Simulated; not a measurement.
# Ti2WC3: a closer look at a trial structure, part 3 of 3

This session takes a relaxed cell of Ti2WC3 and sets out to compute bands, density of states and charges, tighten the relaxation and compute its phonons.

DFT PBE, scalar-relativistic, plane waves, PAW. The steps go on from the part before.

## 4. Phonons on a q mesh

input.yaml reads:

```yaml
crystal:
  lattice:
    - [3.0674371043, 0.0, 0.0]
    - [-1.5337185522, 2.6564784568, 0.0]
    - [0.0, 0.0, 7.5434381309]
  atoms:
    - { symbol: Ti, position: [0.3333333333, 0.6666666667, 0.6654508428] }
    - { symbol: Ti, position: [0.6666666667, 0.3333333333, 0.3345491572] }
    - { symbol: W, position: [0.0, 0.0, 0.0] }
    - { symbol: C, position: [0.6666666667, 0.3333333333, 0.8328219358] }
    - { symbol: C, position: [0.0, 0.0, 0.5] }
    - { symbol: C, position: [0.3333333333, 0.6666666667, 0.1671780642] }
basis:
  ecutwfc: 420
kpoints:
  mp_grid: { grid: [12, 12, 6] }
hamiltonian:
  xc: pbe
scf:
  occupations: { method: fermi_dirac, width: 0.15 }
output:
  eigenvalues: true
phonons:
  method: dfpt
  eigenvectors: true
  qmesh: [3, 3, 1]
  temperatures: { t_max: 1000, t_step: 100 }
  qpath:
    path:
      - [[0.0, 0.0, 0.0], [0.5, 0.0, 0.0], [0.33333333, 0.33333333, 0.0], [0.0, 0.0, 0.0], [0.0, 0.0, 0.5], [0.5, 0.0, 0.5], [0.33333333, 0.33333333, 0.5], [0.0, 0.0, 0.5]]
      - [[0.5, 0.0, 0.5], [0.5, 0.0, 0.0]]
      - [[0.33333333, 0.33333333, 0.5], [0.33333333, 0.33333333, 0.0]]
    npoints: 8
```

Launch:

```console
$ dft run input.yaml --threads 1 --pin off --max-ram 2560MiB --backend cpu --events-out ev --progress --plain --runs-dir out
```

The log of the run:

```text
Warning: RAYON_NUM_THREADS=1 ignored (pool sized by the plan → 1); use --threads N
band count auto-derived: 32 (N_el = 50.0; filled up to band 25; 31 by the electrons, moments and atoms)
Engine: dft, x86_64-unknown-linux-gnu
Pseudopotentials: kind: paw
Pseudopotential: Ti, paw, valence charge 12, recommended cutoff 420 eV (normal), Ti.paw
Pseudopotential: W, paw, valence charge 14, recommended cutoff 420 eV (normal), W.paw
Pseudopotential: C, paw, valence charge 4, recommended cutoff 420 eV (normal), C.paw
Functional definition: PBE
  parameter kappa = 0.804
  parameter beta = 0.06672455060314922
  exchange = pbe_x(kappa = kappa, mu = beta*pi^2/3)
  correlation = pbe_c(beta = beta)
Crystal: 6 atoms, lattice volume = 61.468 Å³
Basis set: ecut = 420 eV, 1213 PW (Γ), exchange–correlation on 48×48×108 points (8 copies of the dense FFT grid, shifted against one another)
Bands: 32, of which v1, the nominal top of the filled ones, is band 25 counted from 1 (24 counted from 0)
Symmetry: 12 space group operations
k-points: 100 of 864
Non-local potential: Ti, projectors of the file, l = 0: 3, l = 1: 2, l = 2: 3, l = 3: 1
Non-local potential: W, projectors of the file, l = 0: 3, l = 1: 2, l = 2: 2, l = 3: 1
Non-local potential: C, projectors of the file, l = 0: 2, l = 1: 2, l = 2: 1
PAW form: soft (Blöchl's): semilocal exchange-correlation on the pseudo side does not see the compensation charge
PAW one-centre angular grid: Ti, 590 points (default); XC on 64 Gauss nodes
PAW one-centre angular grid: W, 590 points (default); XC on 64 Gauss nodes
PAW one-centre angular grid: C, 110 points (default); XC on 64 Gauss nodes
Initial density: superposition of atomic densities (neutral atoms: chi_scale 0, normalization atom), corrected by the library's trained network
Initial wavefunctions: pseudopotential atomic-orbital guess
Functional: x = pbe(κ = 0.804, μ = 0.2195149727645171), c = pbe(β = 0.06672455060314922)
SCF iter   1: F=—  HF=-16140.470834 eV  |F-HF|=—  |Δ(HF+E_count)|=         —  Δρ=5.02e-3  dr2=8.07e-2  ethr=1.77e-3  ⟨swp⟩=5.3  Hψ=29336  notcnv=0  defer=5
automatic band count: the SCF goes on with 39 bands, as 32 were too few: they end inside the smearing window of the response
preconditioner: auto → Kerker (q_TF=auto, 2.636 Å⁻¹)  [metal: Δε(μ)=0.017 eV  Ē_g=9.087 eV  σ=0.150 eV  W_gap=0.03  n_scr=24 (ndim 8)  ℏωp=24.2 eV  f_vac=0.000  D(μ)=1.90/eV (n_scr^D=4)]
SCF iter   2: F=—  HF=-16140.466481 eV  |F-HF|=—  |Δ(HF+E_count)|=   4.35e-3  Δρ=3.11e-3  dr2=3.73e-2  ethr=1.61e-4  ⟨swp⟩=1.0  Hψ=4700  notcnv=0  defer=5
SCF iter   3: F=—  HF=-16140.462646 eV  |F-HF|=—  |Δ(HF+E_count)|=   3.83e-3  Δρ=6.15e-4  dr2=8.91e-4  ethr=7.46e-5  ⟨swp⟩=1.0  Hψ=3841  notcnv=0  defer=5
SCF iter   4: F=—  HF=-16140.462485 eV  |F-HF|=—  |Δ(HF+E_count)|=   1.60e-4  Δρ=1.69e-4  dr2=3.22e-5  ethr=1.78e-6  ⟨swp⟩=1.8  Hψ=4256  notcnv=0  defer=5
SCF iter   5: F=—  HF=-16140.462478 eV  |F-HF|=—  |Δ(HF+E_count)|=   7.25e-6  Δρ=5.44e-5  dr2=2.09e-6  ethr=6.43e-8  ⟨swp⟩=2.1  Hψ=4930  notcnv=0  defer=5
SCF iter   6: F=—  HF=-16140.462478 eV  |F-HF|=—  |Δ(HF+E_count)|=   5.63e-7  Δρ=1.16e-5  dr2=1.18e-7  ethr=4.19e-9  ⟨swp⟩=2.5  Hψ=5158  notcnv=0  defer=5
SCF iter   7: F=—  HF=-16140.462478 eV  |F-HF|=—  |Δ(HF+E_count)|=   1.95e-8  Δρ=2.59e-6  dr2=3.18e-9  ethr=2.36e-10  ⟨swp⟩=2.1  Hψ=5279  notcnv=0  defer=5
SCF iter   8: F=—  HF=-16140.462478 eV  |F-HF|=—  |Δ(HF+E_count)|=  2.26e-10  Δρ=5.84e-7  dr2=1.93e-10  ethr=6.36e-12  ⟨swp⟩=2.2  Hψ=5895  notcnv=0  defer=5
SCF iter   9: F=—  HF=-16140.462478 eV  |F-HF|=—  |Δ(HF+E_count)|=  1.82e-11  Δρ=1.74e-7  dr2=2.23e-11  ethr=1.00e-12  ⟨swp⟩=1.0  Hψ=3841  notcnv=0  defer=5
SCF iter  10: F=-16140.462478 eV  HF=-16140.462478 eV  |F-HF|=0.00e0  |Δ(HF+E_count)|=  1.09e-11  Δρ=4.49e-8  dr2=1.38e-12  ethr=1.00e-12  ⟨swp⟩=7.9  Hψ=13900  notcnv=0
SCF 1 converged in 10 iterations: F = -16140.462478 eV  dr2 = 1.38e-12
phonons: the bands overlap, so this run is a metal and interpolates without the dipole-dipole term. If the crystal is really an insulator or semiconductor, its LO-TO splitting is missing
NSCF: frozen V_eff on 100 k-points
NSCF: frozen V_eff on 242 k-points
DFPT response loops at q = (0, 0, 0) (fractional): preconditioner auto → Kerker (q_TF=auto, 2.636 Å⁻¹) (partly filled bands, converged f_vac=0.000); β = 1.00, the filter's whole step (`scf.mixing.beta` (0.50) is not read by the response loops under this deck's `scf.mixing.preconditioner`; to damp them name `kerker` or `kerker_dos`, under which they read `scf.mixing.beta`, and type it under 1.00, their step now; both keys bind the ground state too); Broyden in place of MSR1
NSCF: frozen V_eff on 936 k-points
DFPT response loops at q = (0, 0.3333333333333333, 0) (fractional): mixed as the last ones told, above
phonons.qmesh, q = [0.0000, 0.3333, 0.0000]: its response loops start from zero, take more passes and end by a threshold: the memory limit or budget leaves too little room for the subspace of the ground state's own states beside the solves, or none could be made (phonons.method)
```

Run time: 39 min. Hardware: 1 thread of Intel Xeon Platinum 8259CL at 2.50GHz (Skylake/Cascade Lake), shared host.

The run hit its time limit, so its numbers aren't used.

## 5. Phonons at the zone centre

input.yaml, as its differences from that of step 4:

```diff
@@ -25,9 +25 @@
   eigenvectors: true
-  qmesh: [3, 3, 1]
-  temperatures: { t_max: 1000, t_step: 100 }
-  qpath:
-    path:
-      - [[0.0, 0.0, 0.0], [0.5, 0.0, 0.0], [0.33333333, 0.33333333, 0.0], [0.0, 0.0, 0.0], [0.0, 0.0, 0.5], [0.5, 0.0, 0.5], [0.33333333, 0.33333333, 0.5], [0.0, 0.0, 0.5]]
-      - [[0.5, 0.0, 0.5], [0.5, 0.0, 0.0]]
-      - [[0.33333333, 0.33333333, 0.5], [0.33333333, 0.33333333, 0.0]]
-    npoints: 8
```

Launch:

```console
$ dft run input.yaml --threads 1 --pin off --max-ram 2560MiB --backend cpu --events-out ev --progress --plain --runs-dir out
```

The log of the run, cut to the lines that bear on the results:

```text
Warning: RAYON_NUM_THREADS=1 ignored (pool sized by the plan → 1); use --threads N
band count auto-derived: 32 (N_el = 50.0; filled up to band 25; 31 by the electrons, moments and atoms)
[...]
[... 3 set-up lines as earlier in the session ...]
[...]
  ASR residual: 1.004e-3 → 0.000e0 eV/Å²; symmetrization residual: 6.808e-6 eV/Å²
  ASR residual per site (eV/Å²): 9.80e-4 9.80e-4 1.00e-3 4.43e-5 3.51e-5 4.43e-5
  Γ frequencies (cm⁻¹): 0.00 0.00 0.00 111.51 111.51 200.77 209.63 209.63 347.43 536.76 536.76 542.52 542.52 549.39 596.84 596.84 652.17 665.52
  non-analytic LO–TO correction: not included (Born effective charges unavailable; polar crystals: no LO–TO splitting at Γ)
```

It took 8.4 min on 1 thread of Intel Xeon Platinum 8259CL at 2.50GHz (Skylake/Cascade Lake), shared host; peak memory 1.9 GiB.

The optical modes at Γ, the three translations left out (i: imaginary):

| cm⁻¹ | THz | modes |
| --- | --- | --- |
| 112 | 3.34 | 2 |
| 201 | 6.02 | 1 |
| 210 | 6.28 | 2 |
| 347 | 10.42 | 1 |
| 537 | 16.09 | 2 |
| 543 | 16.26 | 2 |
| 549 | 16.47 | 1 |
| 597 | 17.89 | 2 |
| 652 | 19.55 | 1 |
| 666 | 19.95 | 1 |

Displacements in the lowest optical mode (112 cm⁻¹), eigenvector over the root of the mass, scaled so that the longest move is 1. It is one member of a degenerate level, so its direction within the level is arbitrary.

| atom | x | y | z |
| --- | --- | --- | --- |
| Ti1 | -0.95 | -0.32 | 0.00 |
| Ti2 | -0.95 | -0.32 | 0.00 |
| W3 | 0.58 | 0.19 | 0.00 |
| C4 | -0.29 | -0.10 | 0.00 |
| C5 | -0.72 | -0.24 | 0.00 |
| C6 | -0.29 | -0.10 | 0.00 |

Displacements in the highest mode (666 cm⁻¹), eigenvector over the root of the mass, scaled so that the longest move is 1.

| atom | x | y | z |
| --- | --- | --- | --- |
| Ti1 | 0.00 | 0.00 | 0.04 |
| Ti2 | 0.00 | 0.00 | -0.04 |
| W3 | 0.00 | 0.00 | 0.00 |
| C4 | 0.00 | 0.00 | -1.00 |
| C5 | 0.00 | 0.00 | 0.00 |
| C6 | 0.00 | 0.00 | 1.00 |

## 6. What came out

What follows sums up all 3 parts.

```
                 quantity                                  value
                      gap                           none (metal)
states at the Fermi level                   1.80 per eV per cell
            Bader charges  Ti +1.70, W +1.65, C -1.73 to -1.66 e
       optical modes at Γ                        112 to 666 cm⁻¹
```

In words: There is no gap at this level. Of the projected weight within 0.25 eV of the Fermi level, the largest part is Ti 3d (43 %) and W 5d (27 %). Charge transfer between the atoms is strong (Bader charges up to 1.7 e). No zone-centre mode is imaginary. That tests stability at Γ alone. Spin-orbit coupling is left out, which matters for the bands of W. In a metal such response values depend on mesh and smearing, which were not converged here.
